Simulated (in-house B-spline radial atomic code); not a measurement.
# At⁶⁴⁺: binding energies from hole states

Aim: binding energies of the shells of At⁶⁴⁺, from runs with electrons taken out, set against the orbital energies of the parent.

The numbers are computed with in-house B-spline radial atomic code version 1 (Dirac-Hartree-Fock, average of configuration, Fermi nucleus, basis-set limit), except any that are marked as measured or tabulated.

**1. What is computed**

```
element       : astatine (Z = 85)
charge        : +64
electrons     : 21
configuration : [Ar] 3d3
Hamiltonian   : Dirac-Coulomb
nucleus       : Fermi, rms radius 5.539 fm
```

Outer shells as boxes (Hund's rule):

[Ar] 3d3
```
[Ar] core
3d [↑ ][↑ ][↑ ][  ][  ]
```

The boxes draw the filling by Hund's rule, which heavy ions in jj coupling don't follow; these runs average over all states of the configuration.

Input settings:

```ini
Z = 85
electrons = 21.0
configuration = [Ar] 3d3
hamiltonian = dirac
method = hf
spin_polarised = False
nucleus = fermi
rms_radius = 5.539118752509976
mass_number = 210
atomic_mass = 209.987147423
speed_of_light = 137.035999084
```

The reference is known from an earlier run: -18572.837190 hartree in all. Up to eight levels, counted from the top:

```tsv
orbital	occupation	energy (eV)	<r> (bohr)
2s1/2	2	-22331.2	0.06312
2p1/2	2	-21661.9	0.05163
2p3/2	4	-19023.7	0.06067
3s1/2	2	-8545.48	0.1573
3p1/2	2	-8265.37	0.1477
3p3/2	4	-7592.34	0.1618
3d3/2	1.2	-7244.70	0.1385
3d5/2	1.8	-7098.17	0.1428
```

**2. The 1s hole**

The settings differ from step 1 so:

```diff
@@ -1,4 +1,4 @@
 Z = 85
-electrons = 21.0
-configuration = [Ar] 3d3
+electrons = 20.0
+configuration = 1s1 2s2 2p6 3s2 3p6 3d3
 hamiltonian = dirac
```

Main fields of the result record, rounded:

```text
{
  "status": "converged",
  "scf [iteration, energy, orbital gradient]": [
    [1, -14773.372238, 16.1],
    [2, -14853.9939529, 0.791],
    [3, -14854.2372775, 0.373],
    [4, -14854.2907054, 0.176],
    [5, -14854.3056917, 0.0101],
    [6, -14854.3057506, 3.26e-05],
    [7, -14854.3057506, 7.64e-07]
  ],
  "energy [hartree]": {"total": -14854.3057506, "kinetic": 17816.8682179, "nuclear": -34329.1785094, "coulomb": 1813.27025266, "exact_exchange": -155.265711797},
  "breit [hartree]": {"gaunt": 12.5502, "retardation": -1.581866, "frequency_dependence": -0.3483093},
  "qed [hartree]": {"self_energy": 14.90059, "uehling": -3.217766, "wichmann_kroll": 0.1553289},
  "recoil [hartree]": 0.02875588,
  "total_with_corrections [hartree]": -14831.8188202,
  "orbitals [hartree, bohr; first row names the columns]": [
    ["name", "occ", "eps", "<r>"],
    ["1s1/2", 1.0, -3779.6155, 0.015254],
    ["2s1/2", 2.0, -838.93034, 0.062524],
    ["2p1/2", 2.0, -818.64413, 0.050902],
    ["2p3/2", 4.0, -717.58836, 0.059967],
    ["3s1/2", 2.0, -322.22664, 0.15555],
    ["3p1/2", 2.0, -312.88161, 0.14552],
    ["3p3/2", 4.0, -287.04224, 0.15966],
    ["3d3/2", 1.2, -274.34627, 0.13645],
    ["3d5/2", 1.8, -268.65685, 0.14077]
  ],
  "sum_r [bohr^k]": {"-1": 403.9184, "1": 2.139867, "2": 0.3237069},
  "energy_minus_base [hartree]": 3718.53144,
  "energy_minus_base_with_corrections [hartree]": 3697.92008
}
```

Wall time 0.55 s (1 thread, shared host).

energy_minus_base is the energy less that of the reference run.

**3. The 2s hole**

The settings differ from step 2 so:

```diff
@@ -2,3 +2,3 @@
 electrons = 20.0
-configuration = 1s1 2s2 2p6 3s2 3p6 3d3
+configuration = 1s2 2s1 2p6 3s2 3p6 3d3
 hamiltonian = dirac
```

Results of the run:

```text
{
  "status": "converged",
  "scf [iteration, energy, orbital gradient]": [
    [1, -17687.0034541, 14.1],
    [2, -17752.3947975, 0.899],
    [3, -17752.5681562, 0.424],
    [4, -17752.6065166, 0.2],
    [5, -17752.617389, 0.0115],
    [6, -17752.6174269, 1.98e-05],
    [7, -17752.6174269, 3.8e-07]
  ],
  "energy [hartree]": {"total": -17752.6174269, "kinetic": 21419.1277326, "nuclear": -40929.4888173, "coulomb": 1955.27104455, "exact_exchange": -197.527386732},
  "breit [hartree]": {"gaunt": 25.68561, "retardation": -2.54349, "frequency_dependence": -0.6755406},
  "qed [hartree]": {"self_energy": 22.63266, "uehling": -5.05378, "wichmann_kroll": 0.2446317},
  "recoil [hartree]": 0.03083995,
  "total_with_corrections [hartree]": -17712.2964973,
  "orbitals [hartree, bohr; first row names the columns]": [
    ["name", "occ", "eps", "<r>"],
    ["1s1/2", 2.0, -3738.3009, 0.015285],
    ["2s1/2", 1.0, -834.18819, 0.063048],
    ["2p1/2", 2.0, -809.42067, 0.051391],
    ["2p3/2", 4.0, -711.43582, 0.060386],
    ["3s1/2", 2.0, -320.82502, 0.15606],
    ["3p1/2", 2.0, -311.21004, 0.14632],
    ["3p3/2", 4.0, -285.93431, 0.16028],
    ["3d3/2", 1.2, -273.92816, 0.13682],
    ["3d5/2", 1.8, -268.32111, 0.14108]
  ],
  "sum_r [bohr^k]": {"-1": 481.5948, "1": 2.101971, "2": 0.3219656},
  "energy_minus_base [hartree]": 820.219763,
  "energy_minus_base_with_corrections [hartree]": 817.442403
}
```

Wall time 0.55 s (1 thread, shared host).

**4. The 2p1/2 hole**

In configurations, a minus sign after the shell means j = l − 1/2 and a plus sign j = l + 1/2; the count of electrons follows.

The settings differ from step 3 so:

```diff
@@ -2,3 +2,3 @@
 electrons = 20.0
-configuration = 1s2 2s1 2p6 3s2 3p6 3d3
+configuration = 1s2 2s2 2p-1 2p+4 3s2 3p6 3d3
 hamiltonian = dirac
```

Results of the run:

```text
{
  "status": "converged",
  "scf [iteration, energy, orbital gradient]": [
    [1, -17710.4367718, 15.1],
    [2, -17777.1288866, 0.945],
    [3, -17777.2974084, 0.446],
    [4, -17777.334779, 0.211],
    [5, -17777.3454037, 0.0114],
    [6, -17777.3454393, 1.88e-05],
    [7, -17777.3454393, 4.62e-07]
  ],
  "energy [hartree]": {"total": -17777.3454393, "kinetic": 21458.965814, "nuclear": -40971.3858981, "coulomb": 1933.29460724, "exact_exchange": -198.219962469},
  "breit [hartree]": {"gaunt": 24.56741, "retardation": -2.421833, "frequency_dependence": -0.664362},
  "qed [hartree]": {"self_energy": 23.99909, "uehling": -5.34848, "wichmann_kroll": 0.2578703},
  "recoil [hartree]": 0.03288846,
  "total_with_corrections [hartree]": -17736.9228569,
  "orbitals [hartree, bohr; first row names the columns]": [
    ["name", "occ", "eps", "<r>"],
    ["1s1/2", 2.0, -3742.5589, 0.015274],
    ["2s1/2", 2.0, -834.02176, 0.062848],
    ["2p1/2", 1.0, -812.70657, 0.051534],
    ["2p3/2", 4.0, -713.6272, 0.060286],
    ["3s1/2", 2.0, -321.27377, 0.156],
    ["3p1/2", 2.0, -311.17545, 0.14614],
    ["3p3/2", 4.0, -286.23889, 0.16011],
    ["3d3/2", 1.2, -273.9019, 0.13682],
    ["3d5/2", 1.8, -268.53211, 0.14092]
  ],
  "sum_r [bohr^k]": {"-1": 482.0923, "1": 2.111496, "2": 0.322827},
  "energy_minus_base [hartree]": 795.491751,
  "energy_minus_base_with_corrections [hartree]": 792.816043
}
```

Wall time 0.56 s (1 thread, shared host).

**5. The 2p3/2 hole**

The settings differ from step 4 so:

```diff
@@ -2,3 +2,3 @@
 electrons = 20.0
-configuration = 1s2 2s2 2p-1 2p+4 3s2 3p6 3d3
+configuration = 1s2 2s2 2p-2 2p+3 3s2 3p6 3d3
 hamiltonian = dirac
```

Results of the run:

```text
{
  "status": "converged",
  "scf [iteration, energy, orbital gradient]": [
    [1, -17810.1043393, 15.0],
    [2, -17873.9721336, 0.843],
    [3, -17874.1353419, 0.398],
    [4, -17874.171516, 0.188],
    [5, -17874.1817874, 0.0106],
    [6, -17874.1818226, 1.98e-05],
    [7, -17874.1818226, 3.95e-07]
  ],
  "energy [hartree]": {"total": -17874.1818226, "kinetic": 21811.0648569, "nuclear": -41437.0732472, "coulomb": 1952.75041314, "exact_exchange": -200.923845519},
  "breit [hartree]": {"gaunt": 25.57608, "retardation": -2.417051, "frequency_dependence": -0.5204279},
  "qed [hartree]": {"self_energy": 23.94965, "uehling": -5.386391, "wichmann_kroll": 0.2600063},
  "recoil [hartree]": 0.03228188,
  "total_with_corrections [hartree]": -17832.6876749,
  "orbitals [hartree, bohr; first row names the columns]": [
    ["name", "occ", "eps", "<r>"],
    ["1s1/2", 2.0, -3738.5026, 0.015279],
    ["2s1/2", 2.0, -832.98073, 0.062897],
    ["2p1/2", 2.0, -810.565, 0.051383],
    ["2p3/2", 3.0, -712.75556, 0.060589],
    ["3s1/2", 2.0, -321.07993, 0.15609],
    ["3p1/2", 2.0, -311.31103, 0.14627],
    ["3p3/2", 4.0, -285.88197, 0.1601],
    ["3d3/2", 1.2, -274.02673, 0.13675],
    ["3d5/2", 1.8, -268.25008, 0.14112]
  ],
  "sum_r [bohr^k]": {"-1": 487.5714, "1": 2.104131, "2": 0.3221857},
  "energy_minus_base [hartree]": 698.655367,
  "energy_minus_base_with_corrections [hartree]": 697.051225
}
```

It took 0.56 s on 1 thread, shared host.

**6. The 3s hole**

The settings differ from step 5 so:

```diff
@@ -2,3 +2,3 @@
 electrons = 20.0
-configuration = 1s2 2s2 2p-2 2p+3 3s2 3p6 3d3
+configuration = 1s2 2s2 2p6 3s1 3p6 3d3
 hamiltonian = dirac
```

Results of the run:

```text
{
  "status": "converged",
  "scf [iteration, energy, orbital gradient]": [
    [1, -18196.021221, 17.3],
    [2, -18258.6119055, 0.744],
    [3, -18258.8032105, 0.348],
    [4, -18258.8451638, 0.162],
    [5, -18258.8569051, 0.011],
    [6, -18258.8569525, 1.5e-05],
    [7, -18258.8569525, 2.87e-07]
  ],
  "energy [hartree]": {"total": -18258.8569525, "kinetic": 22127.1537362, "nuclear": -42223.4729839, "coulomb": 2049.279209, "exact_exchange": -211.816913738},
  "breit [hartree]": {"gaunt": 27.02733, "retardation": -2.64765, "frequency_dependence": -0.6609138},
  "qed [hartree]": {"self_energy": 23.70483, "uehling": -5.294453, "wichmann_kroll": 0.2558408},
  "recoil [hartree]": 0.03178597,
  "total_with_corrections [hartree]": -18216.4401822,
  "orbitals [hartree, bohr; first row names the columns]": [
    ["name", "occ", "eps", "<r>"],
    ["1s1/2", 2.0, -3728.2591, 0.015285],
    ["2s1/2", 2.0, -827.41494, 0.063121],
    ["2p1/2", 2.0, -803.2632, 0.051589],
    ["2p3/2", 4.0, -706.12303, 0.060615],
    ["3s1/2", 1.0, -319.64702, 0.1567],
    ["3p1/2", 2.0, -308.90796, 0.1471],
    ["3p3/2", 4.0, -283.93088, 0.16115],
    ["3d3/2", 1.2, -271.88805, 0.1378],
    ["3d5/2", 1.8, -266.4311, 0.14203]
  ],
  "sum_r [bohr^k]": {"-1": 496.8217, "1": 2.018961, "2": 0.3019124},
  "energy_minus_base [hartree]": 313.980237,
  "energy_minus_base_with_corrections [hartree]": 313.298718
}
```

Wall time 0.56 s (1 thread, shared host).

**7. The 3p1/2 hole**

The settings differ from step 6 so:

```diff
@@ -2,3 +2,3 @@
 electrons = 20.0
-configuration = 1s2 2s2 2p6 3s1 3p6 3d3
+configuration = 1s2 2s2 2p6 3s2 3p-1 3p+4 3d3
 hamiltonian = dirac
```

Results of the run:

```text
{
  "status": "converged",
  "scf [iteration, energy, orbital gradient]": [
    [1, -18205.8112255, 15.0],
    [2, -18268.9268889, 0.764],
    [3, -18269.1141716, 0.36],
    [4, -18269.1553396, 0.17],
    [5, -18269.1668953, 0.00976],
    [6, -18269.1669406, 1.72e-05],
    [7, -18269.1669406, 3.31e-07]
  ],
  "energy [hartree]": {"total": -18269.1669406, "kinetic": 22142.4597049, "nuclear": -42240.7078135, "coulomb": 2041.88699099, "exact_exchange": -212.805823038},
  "breit [hartree]": {"gaunt": 26.76134, "retardation": -2.615947, "frequency_dependence": -0.6639465},
  "qed [hartree]": {"self_energy": 24.04765, "uehling": -5.368334, "wichmann_kroll": 0.2591207},
  "recoil [hartree]": 0.03244407,
  "total_with_corrections [hartree]": -18226.7146088,
  "orbitals [hartree, bohr; first row names the columns]": [
    ["name", "occ", "eps", "<r>"],
    ["1s1/2", 2.0, -3729.1907, 0.015283],
    ["2s1/2", 2.0, -828.09159, 0.063054],
    ["2p1/2", 2.0, -803.44708, 0.051634],
    ["2p3/2", 4.0, -706.6418, 0.060598],
    ["3s1/2", 2.0, -319.20117, 0.15676],
    ["3p1/2", 1.0, -309.72017, 0.14696],
    ["3p3/2", 4.0, -284.42925, 0.16103],
    ["3d3/2", 1.2, -271.77805, 0.1377],
    ["3d5/2", 1.8, -266.7148, 0.14196]
  ],
  "sum_r [bohr^k]": {"-1": 497.0257, "1": 2.027733, "2": 0.3045626},
  "energy_minus_base [hartree]": 303.670249,
  "energy_minus_base_with_corrections [hartree]": 303.024291
}
```

Run time: 0.56 s. Hardware: 1 thread, shared host.

**8. The 3p3/2 hole**

The settings differ from step 7 so:

```diff
@@ -2,3 +2,3 @@
 electrons = 20.0
-configuration = 1s2 2s2 2p6 3s2 3p-1 3p+4 3d3
+configuration = 1s2 2s2 2p6 3s2 3p-2 3p+3 3d3
 hamiltonian = dirac
```

Results of the run:

```text
{
  "status": "converged",
  "scf [iteration, energy, orbital gradient]": [
    [1, -18230.7635611, 16.6],
    [2, -18293.6397524, 0.683],
    [3, -18293.8292394, 0.319],
    [4, -18293.8708547, 0.149],
    [5, -18293.8825192, 0.0102],
    [6, -18293.8825656, 2.1e-05],
    [7, -18293.8825656, 3.97e-07]
  ],
  "energy [hartree]": {"total": -18293.8825656, "kinetic": 22232.523133, "nuclear": -42364.1760451, "coulomb": 2051.43412083, "exact_exchange": -213.663774324},
  "breit [hartree]": {"gaunt": 26.99481, "retardation": -2.614161, "frequency_dependence": -0.6211621},
  "qed [hartree]": {"self_energy": 24.03981, "uehling": -5.379546, "wichmann_kroll": 0.2597437},
  "recoil [hartree]": 0.03222418,
  "total_with_corrections [hartree]": -18251.1708465,
  "orbitals [hartree, bohr; first row names the columns]": [
    ["name", "occ", "eps", "<r>"],
    ["1s1/2", 2.0, -3728.0997, 0.015284],
    ["2s1/2", 2.0, -827.54924, 0.063071],
    ["2p1/2", 2.0, -803.24987, 0.051585],
    ["2p3/2", 4.0, -705.93916, 0.06067],
    ["3s1/2", 2.0, -318.95702, 0.1568],
    ["3p1/2", 2.0, -309.16053, 0.14712],
    ["3p3/2", 3.0, -284.28839, 0.16106],
    ["3d3/2", 1.2, -271.86038, 0.13783],
    ["3d5/2", 1.8, -266.23623, 0.14203]
  ],
  "sum_r [bohr^k]": {"-1": 498.4784, "1": 2.014625, "2": 0.3000308},
  "energy_minus_base [hartree]": 278.954624,
  "energy_minus_base_with_corrections [hartree]": 278.568053
}
```

Run time: 0.55 s. Hardware: 1 thread, shared host.

**9. The 3d hole**

The settings differ from step 8 so:

```diff
@@ -2,3 +2,3 @@
 electrons = 20.0
-configuration = 1s2 2s2 2p6 3s2 3p-2 3p+3 3d3
+configuration = 1s2 2s2 2p6 3s2 3p6 3d2
 hamiltonian = dirac
```

Results of the run:

```text
{
  "status": "converged",
  "scf [iteration, energy, orbital gradient]": [
    [1, -18248.944921, 14.5],
    [2, -18309.7245613, 0.498],
    [3, -18309.8696788, 0.236],
    [4, -18309.9020066, 0.112],
    [5, -18309.9112532, 0.00595],
    [6, -18309.911282, 1.62e-05],
    [7, -18309.911282, 1.96e-07]
  ],
  "energy [hartree]": {"total": -18309.9112819, "kinetic": 22257.1908617, "nuclear": -42396.3708047, "coulomb": 2047.68471473, "exact_exchange": -218.416053627},
  "breit [hartree]": {"gaunt": 27.19729, "retardation": -2.64729, "frequency_dependence": -0.6542869},
  "qed [hartree]": {"self_energy": 24.09309, "uehling": -5.379891, "wichmann_kroll": 0.2597897},
  "recoil [hartree]": 0.03240658,
  "total_with_corrections [hartree]": -18267.010171,
  "orbitals [hartree, bohr; first row names the columns]": [
    ["name", "occ", "eps", "<r>"],
    ["1s1/2", 2.0, -3727.9896, 0.015286],
    ["2s1/2", 2.0, -828.17523, 0.063074],
    ["2p1/2", 2.0, -803.68725, 0.051592],
    ["2p3/2", 4.0, -706.623, 0.060612],
    ["3s1/2", 2.0, -319.64711, 0.15668],
    ["3p1/2", 2.0, -309.47825, 0.14703],
    ["3p3/2", 4.0, -284.49336, 0.16101],
    ["3d3/2", 0.8, -272.38821, 0.13765],
    ["3d5/2", 1.2, -266.92642, 0.14188]
  ],
  "sum_r [bohr^k]": {"-1": 498.8571, "1": 2.03415, "2": 0.3068919},
  "energy_minus_base [hartree]": 262.925908,
  "energy_minus_base_with_corrections [hartree]": 262.728729
}
```

Run time: 0.53 s. Hardware: 1 thread, shared host.

**10. Binding energies**

| hole | ΔSCF (eV) | with Breit, QED, recoil (eV) | −ε of the parent (eV) | −ε less ΔSCF (eV) |
| --- | --- | --- | --- | --- |
| 1s | 101186.4 | 100625.5 | 101229.8 | 43.36 |
| 2s | 22319.3 | 22243.7 | 22331.2 | 11.90 |
| 2p1/2 | 21646.4 | 21573.6 | 21661.9 | 15.42 |
| 2p3/2 | 19011.4 | 18967.7 | 19023.7 | 12.32 |
| 3s | 8543.84 | 8525.29 | 8545.48 | 1.64 |
| 3p1/2 | 8263.29 | 8245.71 | 8265.37 | 2.08 |
| 3p3/2 | 7590.74 | 7580.22 | 7592.34 | 1.60 |
| 3d | 7154.58 | 7149.21 | - | - |

**Reading.** Koopmans' values overshoot, as they freeze the orbitals; relaxation lowers the cost by 43.4 eV for 1s and 1.60 eV for 3p3/2. The difference of the 1s and 2p3/2 holes gives a Kα1 line at 81657.8 eV for this charge state (with Breit, QED and recoil). The spin-orbit splitting of the 2p hole is 2605.89 eV with those corrections. A dash stands where an open shell is averaged over j, so that no single parent level belongs to the hole. Values are for the free ion, measured from the vacuum level.
